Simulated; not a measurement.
# BP: energy and stress against strain

The task, for BP: strain the cell along the Voigt pattern (0, 0, 0, 0, 1, 0).

Method: DFT LDA, scalar-relativistic, plane waves, PAW.

## (1) The structure to begin with

Symmetry: P6_3mc, No. 186, hexagonal system. The conventional cell has a = 3.188 Å, b = 3.188 Å, c = 5.290 Å, α = 90.00°, β = 90.00°, γ = 120.00°. B (site symmetry 3m) is surrounded by 4 P at 1.96 to 1.98 Å. Around P (site symmetry 3m) lie 4 B at 1.96 to 1.98 Å.

Coordinates:

```
B P
1.0
     3.18832    0.00000    0.00000
    -1.59416    2.76116    0.00000
     0.00000    0.00000    5.29007
B P
2 2
Direct
  0.66667 0.33333 0.50041
  0.33333 0.66667 0.00041
  0.66667 0.33333 0.87459
  0.33333 0.66667 0.37459
```

It goes back to an entry of the Materials Project, which need not be the stable form.

No relaxation comes first: the listed cell is the starting point.

## (2) The reference cell

Reference values: F = -1753.0164 eV; pressure -4.77 GPa; largest force 0.006 eV/Å; gap on the mesh 0.90 eV. It was computed beforehand with the settings of the runs below.

## (3) The scan: energy and stress against strain

The cell is strained by ε times the Voigt pattern (0, 0, 0, 0, 1, 0) (xx, yy, zz, yz, xz, xy; engineering shear), with fractional coordinates fixed (clamped ions). The stress on the pattern is the sum of the stress components weighted by it, tension positive.

## (4) At ε = -0.0600

The input, input.yaml:

```yaml
crystal:
  lattice:
    - [3.1883156361, 0.0, -0.0956494691]
    - [-1.5941578181, 2.7611623362, 0.0478247345]
    - [-0.1587022059, 0.0, 5.29007353]
  atoms:
    - { symbol: B, position: [0.6666666667, 0.3333333333, 0.50040734] }
    - { symbol: B, position: [0.3333333333, 0.6666666667, 0.00040734] }
    - { symbol: P, position: [0.6666666667, 0.3333333333, 0.87459266] }
    - { symbol: P, position: [0.3333333333, 0.6666666667, 0.37459266] }
basis:
  ecutwfc: 300.0
kpoints:
  mp_grid: { grid: [12, 12, 6] }
hamiltonian:
  xc: lda
scf:
  occupations: { method: gaussian, width: 0.05 }
output:
  forces: true
  stress: true
  eigenvalues: true
```

Launch:

```bash
> dft run input.yaml --threads 1 --pin off --max-ram 2560MiB --backend cpu --events-out ev --progress --plain --runs-dir out
```

What it wrote, shortened:

```text
Warning: basis.ecutwfc = 300 eV is below the records' recommended 420 eV, and the density's cutoff is lower with it unless basis.ecutrho_ratio is high enough to keep the records' density cutoff: compare with a run at a higher cutoff
Warning: RAYON_NUM_THREADS=1 ignored (pool sized by the plan → 1); use --threads N
[...]
Pseudopotentials: kind: paw
Pseudopotential: B, paw, valence charge 3, recommended cutoff 420 eV (normal), B.paw
Pseudopotential: P, paw, valence charge 5, recommended cutoff 420 eV (normal), P.paw
Functional definition: SPW92
[...]
Crystal: 4 atoms, lattice volume = 46.529 Å³
Basis set: ecut = 300 eV, 561 PW (Γ)
Bands: 12, of which v1, the nominal top of the filled ones, is band 8 counted from 1 (7 counted from 0)
Symmetry: 2 space group operations
Space group: Cc (ITA 9), of the structure as read, at distance tolerance 3.6e-5 Å
k-points: 242 of 864 (time reversal used)
[...]
SCF iter   1: F=—  HF=-1752.942266 eV  |F-HF|=—  |Δ(HF+E_count)|=         —  Δρ=5.28e-3  dr2=9.26e-3  ethr=1.77e-3  ⟨swp⟩=6.1  Hψ=21232  notcnv=0
[...]
SCF iter   6: F=-1752.941125 eV  HF=-1752.941125 eV  |F-HF|=8.44e-10  |Δ(HF+E_count)|=   5.86e-9  Δρ=2.04e-6  dr2=1.60e-9  ethr=2.85e-10  ⟨swp⟩=3.7  Hψ=15123  notcnv=0
[...]
SCF converged after 6 iterations
Free energy (F): -1752.941125 eV
[...]
E sigma→0 (E₀):  -1752.941125 eV
Fermi energy:    9.944806 eV
[...]
--- Forces (eV/Å), atoms counted from 1 ---
  atom   1  B      0.32627484    -0.04436593     0.01737803
  atom   2  B      0.32627484     0.04436593     0.01737803
  atom   3  P     -0.32626813    -0.04778647    -0.01735818
  atom   4  P     -0.32626813     0.04778647    -0.01735818
[...]
--- Stress (GPa, compression-positive) ---
       -4.369550       0.000000       8.735372
        0.000000      -4.496503       0.000000
        8.735372       0.000000      -4.554467
  P = ⅓ Tr σ = -4.4735 GPa (-44.735 kbar)
--- Band table (eV; the first three rows and the last of 242) ---
  k-point 0: bands = ["-6.3304", "-3.0662", "0.0643", "7.2940", "7.3042", "8.9121", "9.4419", "9.5260", "12.1094", "12.1180", "12.6152", "12.6543"]
[...]
```

Run time: 4.1 s. Hardware: 1 thread of Intel Xeon 6975P-C (Granite Rapids), shared host; peak memory 0.44 GiB.

## (5) Point ε = 0.0450

input.yaml: that of step 4 with these lines changed.

```diff
@@ -2,5 +2,5 @@
   lattice:
-    - [3.1883156361, 0.0, -0.0956494691]
-    - [-1.5941578181, 2.7611623362, 0.0478247345]
-    - [-0.1587022059, 0.0, 5.29007353]
+    - [3.1883156361, 0.0, 0.0717371018]
+    - [-1.5941578181, 2.7611623362, -0.0358685509]
+    - [0.1190266544, 0.0, 5.29007353]
   atoms:
```

Launch:

```bash
> dft run input.yaml --threads 1 --pin off --max-ram 2560MiB --backend cpu --events-out ev --progress --plain --runs-dir out
```

What it wrote, shortened:

```text
[...]
SCF converged after 6 iterations
Free energy (F): -1752.973860 eV
[...]
E sigma→0 (E₀):  -1752.973860 eV
Fermi energy:    9.912275 eV
[...]
--- Forces (eV/Å), atoms counted from 1 ---
  atom   1  B     -0.24450368    -0.02486320     0.00690448
  atom   2  B     -0.24450368     0.02486320     0.00690448
  atom   3  P      0.24449852    -0.02682221    -0.00688558
  atom   4  P      0.24449852     0.02682221    -0.00688558
[...]
--- Stress (GPa, compression-positive) ---
       -4.540373       0.000000      -6.562514
        0.000000      -4.610717      -0.000000
       -6.562514      -0.000000      -4.652318
  P = ⅓ Tr σ = -4.6011 GPa (-46.011 kbar)
--- Band table (eV; the first three rows and the last of 242) ---
  k-point 0: bands = ["-6.3319", "-3.0735", "0.0609", "7.2984", "7.3040", "8.9338", "9.4302", "9.4802", "12.1188", "12.1247", "12.5980", "12.6431"]
[...]
```

It took 4.1 s on 1 thread of Intel Xeon 6975P-C (Granite Rapids), shared host; peak memory 0.43 GiB.

## (6) ε = -0.0300

input.yaml: that of step 5 with these lines changed.

```diff
@@ -2,5 +2,5 @@
   lattice:
-    - [3.1883156361, 0.0, 0.0717371018]
-    - [-1.5941578181, 2.7611623362, -0.0358685509]
-    - [0.1190266544, 0.0, 5.29007353]
+    - [3.1883156361, 0.0, -0.0478247345]
+    - [-1.5941578181, 2.7611623362, 0.0239123673]
+    - [-0.079351103, 0.0, 5.29007353]
   atoms:
```

Launch:

```bash
> dft run input.yaml --threads 1 --pin off --max-ram 2560MiB --backend cpu --events-out ev --progress --plain --runs-dir out
```

What it wrote, shortened:

```text
[...]
SCF converged after 6 iterations
Free energy (F): -1752.997575 eV
[...]
E sigma→0 (E₀):  -1752.997575 eV
Fermi energy:    9.887539 eV
[...]
--- Forces (eV/Å), atoms counted from 1 ---
  atom   1  B      0.16312755    -0.01103013    -0.00051333
  atom   2  B      0.16312755     0.01103013    -0.00051333
  atom   3  P     -0.16312402    -0.01188383     0.00053088
  atom   4  P     -0.16312402     0.01188383     0.00053088
[...]
--- Stress (GPa, compression-positive) ---
       -4.662863      -0.000000       4.381483
       -0.000000      -4.692702       0.000000
        4.381483       0.000000      -4.723559
  P = ⅓ Tr σ = -4.6930 GPa (-46.930 kbar)
--- Band table (eV; the first three rows and the last of 242) ---
  k-point 0: bands = ["-6.3318", "-3.0798", "0.0578", "7.3015", "7.3039", "8.9539", "9.4237", "9.4456", "12.1266", "12.1297", "12.5856", "12.6334"]
[...]
```

Run time: 4.1 s. Hardware: 1 thread of Intel Xeon 6975P-C (Granite Rapids), shared host; peak memory 0.44 GiB.

## (7) At ε = 0.0150

input.yaml: that of step 6 with these lines changed.

```diff
@@ -2,5 +2,5 @@
   lattice:
-    - [3.1883156361, 0.0, -0.0478247345]
-    - [-1.5941578181, 2.7611623362, 0.0239123673]
-    - [-0.079351103, 0.0, 5.29007353]
+    - [3.1883156361, 0.0, 0.0239123673]
+    - [-1.5941578181, 2.7611623362, -0.0119561836]
+    - [0.0396755515, 0.0, 5.29007353]
   atoms:
```

Launch:

```bash
> dft run input.yaml --threads 1 --pin off --max-ram 2560MiB --backend cpu --events-out ev --progress --plain --runs-dir out
```

What it wrote, shortened:

```text
Warning: basis.ecutwfc = 300 eV is below the records' recommended 420 eV, and the density's cutoff is lower with it unless basis.ecutrho_ratio is high enough to keep the records' density cutoff: compare with a run at a higher cutoff
Warning: RAYON_NUM_THREADS=1 ignored (pool sized by the plan → 1); use --threads N
[...]
Pseudopotentials: kind: paw
Pseudopotential: B, paw, valence charge 3, recommended cutoff 420 eV (normal), B.paw
Pseudopotential: P, paw, valence charge 5, recommended cutoff 420 eV (normal), P.paw
Functional definition: SPW92
[...]
Crystal: 4 atoms, lattice volume = 46.568 Å³
Basis set: ecut = 300 eV, 549 PW (Γ)
Bands: 12, of which v1, the nominal top of the filled ones, is band 8 counted from 1 (7 counted from 0)
Symmetry: 2 space group operations
Space group: Cc (ITA 9), of the structure as read, at distance tolerance 3.6e-5 Å
k-points: 242 of 864 (time reversal used)
[...]
SCF iter   1: F=—  HF=-1753.012863 eV  |F-HF|=—  |Δ(HF+E_count)|=         —  Δρ=5.26e-3  dr2=9.20e-3  ethr=1.77e-3  ⟨swp⟩=6.1  Hψ=21044  notcnv=0
[...]
SCF iter   6: F=-1753.011740 eV  HF=-1753.011740 eV  |F-HF|=1.44e-9  |Δ(HF+E_count)|=   1.92e-9  Δρ=2.27e-6  dr2=2.22e-9  ethr=2.42e-10  ⟨swp⟩=3.5  Hψ=14667  notcnv=0
[...]
SCF converged after 6 iterations
Free energy (F): -1753.011740 eV
[...]
E sigma→0 (E₀):  -1753.011740 eV
Fermi energy:    9.873498 eV
[...]
--- Forces (eV/Å), atoms counted from 1 ---
  atom   1  B     -0.08151386    -0.00281196    -0.00490554
  atom   2  B     -0.08151386     0.00281196    -0.00490554
  atom   3  P      0.08151222    -0.00306795     0.00492206
  atom   4  P      0.08151222     0.00306795     0.00492206
[...]
--- Stress (GPa, compression-positive) ---
       -4.734548       0.000000      -2.191778
        0.000000      -4.743626      -0.000000
       -2.191778      -0.000000      -4.765416
  P = ⅓ Tr σ = -4.7479 GPa (-47.479 kbar)
--- Band table (eV; the first three rows and the last of 242) ---
  k-point 0: bands = ["-6.3313", "-3.0835", "0.0559", "7.3034", "7.3041", "8.9680", "9.4190", "9.4253", "12.1319", "12.1325", "12.5780", "12.6277"]
[...]
```

Run time: 4.1 s. Hardware: 1 thread of Intel Xeon 6975P-C (Granite Rapids), shared host; peak memory 0.43 GiB.

## (8) At ε = 0.0525

input.yaml: that of step 7 with these lines changed.

```diff
@@ -2,5 +2,5 @@
   lattice:
-    - [3.1883156361, 0.0, 0.0239123673]
-    - [-1.5941578181, 2.7611623362, -0.0119561836]
-    - [0.0396755515, 0.0, 5.29007353]
+    - [3.1883156361, 0.0, 0.0836932854]
+    - [-1.5941578181, 2.7611623362, -0.0418466427]
+    - [0.1388644302, 0.0, 5.29007353]
   atoms:
```

Launch:

```bash
> dft run input.yaml --threads 1 --pin off --max-ram 2560MiB --backend cpu --events-out ev --progress --plain --runs-dir out
```

What it wrote, shortened:

```text
Warning: basis.ecutwfc = 300 eV is below the records' recommended 420 eV, and the density's cutoff is lower with it unless basis.ecutrho_ratio is high enough to keep the records' density cutoff: compare with a run at a higher cutoff
Warning: RAYON_NUM_THREADS=1 ignored (pool sized by the plan → 1); use --threads N
[...]
Pseudopotentials: kind: paw
Pseudopotential: B, paw, valence charge 3, recommended cutoff 420 eV (normal), B.paw
Pseudopotential: P, paw, valence charge 5, recommended cutoff 420 eV (normal), P.paw
Functional definition: SPW92
[...]
Crystal: 4 atoms, lattice volume = 46.539 Å³
Basis set: ecut = 300 eV, 561 PW (Γ)
Bands: 12, of which v1, the nominal top of the filled ones, is band 8 counted from 1 (7 counted from 0)
Symmetry: 2 space group operations
Space group: Cc (ITA 9), of the structure as read, at distance tolerance 3.6e-5 Å
k-points: 242 of 864 (time reversal used)
[...]
SCF iter   1: F=—  HF=-1752.959859 eV  |F-HF|=—  |Δ(HF+E_count)|=         —  Δρ=5.28e-3  dr2=9.27e-3  ethr=1.77e-3  ⟨swp⟩=6.1  Hψ=21174  notcnv=0
[...]
SCF iter   6: F=-1752.958731 eV  HF=-1752.958731 eV  |F-HF|=9.24e-10  |Δ(HF+E_count)|=   4.96e-9  Δρ=2.02e-6  dr2=1.65e-9  ethr=2.73e-10  ⟨swp⟩=3.6  Hψ=14973  notcnv=0
[...]
SCF converged after 6 iterations
Free energy (F): -1752.958731 eV
[...]
E sigma→0 (E₀):  -1752.958731 eV
Fermi energy:    9.927463 eV
[...]
--- Forces (eV/Å), atoms counted from 1 ---
  atom   1  B     -0.28519507    -0.03394765     0.01185533
  atom   2  B     -0.28519507     0.03394765     0.01185533
  atom   3  P      0.28518910    -0.03661474    -0.01183590
  atom   4  P      0.28518910     0.03661474    -0.01183590
[...]
--- Stress (GPa, compression-positive) ---
       -4.461012       0.000000      -7.650862
        0.000000      -4.557729      -0.000000
       -7.650862      -0.000000      -4.607861
  P = ⅓ Tr σ = -4.5422 GPa (-45.422 kbar)
--- Band table (eV; the first three rows and the last of 242) ---
  k-point 0: bands = ["-6.3312", "-3.0710", "0.0619", "7.2962", "7.3037", "8.9231", "9.4356", "9.5020", "12.1142", "12.1216", "12.6061", "12.6468"]
[...]
```

Run time: 4.1 s. Hardware: 1 thread of Intel Xeon 6975P-C (Granite Rapids), shared host; peak memory 0.43 GiB.

## (9) Point ε = 0.0375

input.yaml: that of step 8 with these lines changed.

```diff
@@ -2,5 +2,5 @@
   lattice:
-    - [3.1883156361, 0.0, 0.0836932854]
-    - [-1.5941578181, 2.7611623362, -0.0418466427]
-    - [0.1388644302, 0.0, 5.29007353]
+    - [3.1883156361, 0.0, 0.0597809182]
+    - [-1.5941578181, 2.7611623362, -0.0298904591]
+    - [0.0991888787, 0.0, 5.29007353]
   atoms:
```

Launch:

```bash
> dft run input.yaml --threads 1 --pin off --max-ram 2560MiB --backend cpu --events-out ev --progress --plain --runs-dir out
```

What it wrote, shortened:

```text
[...]
SCF converged after 6 iterations
Free energy (F): -1752.987032 eV
[...]
E sigma→0 (E₀):  -1752.987032 eV
Fermi energy:    9.898155 eV
[...]
--- Forces (eV/Å), atoms counted from 1 ---
  atom   1  B     -0.20398355    -0.01728563     0.00293332
  atom   2  B     -0.20398355     0.01728563     0.00293332
  atom   3  P      0.20397908    -0.01862801    -0.00291502
  atom   4  P      0.20397908     0.01862801    -0.00291502
[...]
--- Stress (GPa, compression-positive) ---
       -4.608109       0.000000      -5.472710
        0.000000      -4.655750      -0.000000
       -5.472710      -0.000000      -4.691913
  P = ⅓ Tr σ = -4.6519 GPa (-46.519 kbar)
--- Band table (eV; the first three rows and the last of 242) ---
  k-point 0: bands = ["-6.3325", "-3.0771", "0.0591", "7.3000", "7.3036", "8.9437", "9.4257", "9.4608", "12.1225", "12.1272", "12.5909", "12.6376"]
[...]
```

It took 4 s on 1 thread of Intel Xeon 6975P-C (Granite Rapids), shared host; peak memory 0.44 GiB.

## (10) ε = 0.0225

input.yaml: that of step 9 with these lines changed.

```diff
@@ -2,5 +2,5 @@
   lattice:
-    - [3.1883156361, 0.0, 0.0597809182]
-    - [-1.5941578181, 2.7611623362, -0.0298904591]
-    - [0.0991888787, 0.0, 5.29007353]
+    - [3.1883156361, 0.0, 0.0358685509]
+    - [-1.5941578181, 2.7611623362, -0.0179342755]
+    - [0.0595133272, 0.0, 5.29007353]
   atoms:
```

Launch:

```bash
> dft run input.yaml --threads 1 --pin off --max-ram 2560MiB --backend cpu --events-out ev --progress --plain --runs-dir out
```

What it wrote, shortened:

```text
Warning: basis.ecutwfc = 300 eV is below the records' recommended 420 eV, and the density's cutoff is lower with it unless basis.ecutrho_ratio is high enough to keep the records' density cutoff: compare with a run at a higher cutoff
Warning: RAYON_NUM_THREADS=1 ignored (pool sized by the plan → 1); use --threads N
[...]
Pseudopotentials: kind: paw
Pseudopotential: B, paw, valence charge 3, recommended cutoff 420 eV (normal), B.paw
Pseudopotential: P, paw, valence charge 5, recommended cutoff 420 eV (normal), P.paw
Functional definition: SPW92
[...]
Crystal: 4 atoms, lattice volume = 46.565 Å³
Basis set: ecut = 300 eV, 549 PW (Γ)
Bands: 12, of which v1, the nominal top of the filled ones, is band 8 counted from 1 (7 counted from 0)
Symmetry: 2 space group operations
Space group: Cc (ITA 9), of the structure as read, at distance tolerance 3.6e-5 Å
k-points: 242 of 864 (time reversal used)
[...]
SCF iter   1: F=—  HF=-1753.006913 eV  |F-HF|=—  |Δ(HF+E_count)|=         —  Δρ=5.26e-3  dr2=9.21e-3  ethr=1.77e-3  ⟨swp⟩=6.1  Hψ=21083  notcnv=0
[...]
SCF iter   6: F=-1753.005786 eV  HF=-1753.005786 eV  |F-HF|=1.43e-9  |Δ(HF+E_count)|=   2.49e-9  Δρ=2.28e-6  dr2=2.22e-9  ethr=2.50e-10  ⟨swp⟩=3.5  Hψ=14689  notcnv=0
[...]
SCF converged after 6 iterations
Free energy (F): -1753.005786 eV
[...]
E sigma→0 (E₀):  -1753.005786 eV
Fermi energy:    9.879921 eV
[...]
--- Forces (eV/Å), atoms counted from 1 ---
  atom   1  B     -0.12207955    -0.00627216    -0.00309861
  atom   2  B     -0.12207955     0.00627216    -0.00309861
  atom   3  P      0.12207691    -0.00677544     0.00311556
  atom   4  P      0.12207691     0.00677544     0.00311556
[...]
--- Stress (GPa, compression-positive) ---
       -4.704412      -0.000000      -3.286148
       -0.000000      -4.722859      -0.000000
       -3.286148      -0.000000      -4.747512
  P = ⅓ Tr σ = -4.7249 GPa (-47.249 kbar)
--- Band table (eV; the first three rows and the last of 242) ---
  k-point 0: bands = ["-6.3310", "-3.0819", "0.0567", "7.3027", "7.3043", "8.9626", "9.4211", "9.4350", "12.1301", "12.1315", "12.5814", "12.6302"]
[...]
```

Run time: 4.1 s. Hardware: 1 thread of Intel Xeon 6975P-C (Granite Rapids), shared host; peak memory 0.43 GiB.

## (11) At ε = 0.0075

input.yaml: that of step 10 with these lines changed.

```diff
@@ -2,5 +2,5 @@
   lattice:
-    - [3.1883156361, 0.0, 0.0358685509]
-    - [-1.5941578181, 2.7611623362, -0.0179342755]
-    - [0.0595133272, 0.0, 5.29007353]
+    - [3.1883156361, 0.0, 0.0119561836]
+    - [-1.5941578181, 2.7611623362, -0.0059780918]
+    - [0.0198377757, 0.0, 5.29007353]
   atoms:
```

Launch:

```bash
> dft run input.yaml --threads 1 --pin off --max-ram 2560MiB --backend cpu --events-out ev --progress --plain --runs-dir out
```

What it wrote, shortened:

```text
Warning: basis.ecutwfc = 300 eV is below the records' recommended 420 eV, and the density's cutoff is lower with it unless basis.ecutrho_ratio is high enough to keep the records' density cutoff: compare with a run at a higher cutoff
Warning: RAYON_NUM_THREADS=1 ignored (pool sized by the plan → 1); use --threads N
[...]
Pseudopotentials: kind: paw
Pseudopotential: B, paw, valence charge 3, recommended cutoff 420 eV (normal), B.paw
Pseudopotential: P, paw, valence charge 5, recommended cutoff 420 eV (normal), P.paw
Functional definition: SPW92
[...]
Crystal: 4 atoms, lattice volume = 46.570 Å³
Basis set: ecut = 300 eV, 549 PW (Γ)
Bands: 12, of which v1, the nominal top of the filled ones, is band 8 counted from 1 (7 counted from 0)
Symmetry: 2 space group operations
Space group: Cc (ITA 9), of the structure as read, at distance tolerance 3.6e-5 Å
k-points: 242 of 864 (time reversal used)
[...]
SCF iter   1: F=—  HF=-1753.016064 eV  |F-HF|=—  |Δ(HF+E_count)|=         —  Δρ=5.26e-3  dr2=9.20e-3  ethr=1.77e-3  ⟨swp⟩=6.1  Hψ=21034  notcnv=0
[...]
SCF iter   6: F=-1753.014950 eV  HF=-1753.014950 eV  |F-HF|=1.50e-9  |Δ(HF+E_count)|=   1.68e-9  Δρ=2.30e-6  dr2=2.29e-9  ethr=2.39e-10  ⟨swp⟩=3.6  Hψ=14687  notcnv=0
[...]
SCF converged after 6 iterations
Free energy (F): -1753.014950 eV
[...]
E sigma→0 (E₀):  -1753.014950 eV
Fermi energy:    9.869950 eV
[...]
--- Forces (eV/Å), atoms counted from 1 ---
  atom   1  B     -0.04103178    -0.00064463    -0.00613877
  atom   2  B     -0.04103178     0.00064463    -0.00613877
  atom   3  P      0.04103105    -0.00078172     0.00615499
  atom   4  P      0.04103105     0.00078172     0.00615499
[...]
--- Stress (GPa, compression-positive) ---
       -4.754898       0.000000      -1.096735
        0.000000      -4.756129      -0.000000
       -1.096735      -0.000000      -4.774859
  P = ⅓ Tr σ = -4.7620 GPa (-47.620 kbar)
--- Band table (eV; the first three rows and the last of 242) ---
  k-point 0: bands = ["-6.3315", "-3.0845", "0.0554", "7.3038", "7.3040", "8.9714", "9.4177", "9.4193", "12.1330", "12.1331", "12.5759", "12.6263"]
[...]
```

It took 4 s on 1 thread of Intel Xeon 6975P-C (Granite Rapids), shared host; peak memory 0.43 GiB.

## (12) All points together

Collected from the runs (energy zero: the undisturbed cell):

| ε | ΔE (meV/atom) | stress on the pattern (GPa) | pressure (GPa) | gap on the mesh (eV) |
| --- | --- | --- | --- | --- |
| -0.0600 | 18.8 | -8.74 | -4.5 | 0.84 |
| -0.0300 | 4.7 | -4.38 | -4.7 | 0.89 |
| 0.0000 | 0.0 | 0.00 | -4.8 | 0.90 |
| 0.0075 | 0.4 | 1.10 | -4.8 | 0.90 |
| 0.0150 | 1.2 | 2.19 | -4.7 | 0.90 |
| 0.0225 | 2.7 | 3.29 | -4.7 | 0.89 |
| 0.0375 | 7.3 | 5.47 | -4.7 | 0.88 |
| 0.0450 | 10.6 | 6.56 | -4.6 | 0.87 |
| 0.0525 | 14.4 | 7.65 | -4.5 | 0.85 |

Not run, since symmetry makes them alike: 0.0600 repeats -0.0600, -0.0450 repeats 0.0450, 0.0300 repeats -0.0300, -0.0150 repeats 0.0150. Energy, pressure and gap are the same there.

## (13) Outcome

```
                                                              quantity    value
slope of the stress at ε = 0, from the points at -0.0300, 0 and 0.0075  146 GPa
```

**Reading.** The settings of these runs were drawn from a wide range and may not be converged. From the stress slope, C55 is about 146 GPa with the ions clamped; letting the atoms relax could not make it stiffer. The reference stands under -4.8 GPa, so this is no zero-stress constant. The undisturbed cell stays the lowest of the sampled points. The gap on the mesh stays between 0.84 and 0.90 eV. The settings are coarse, so take the values as rough.
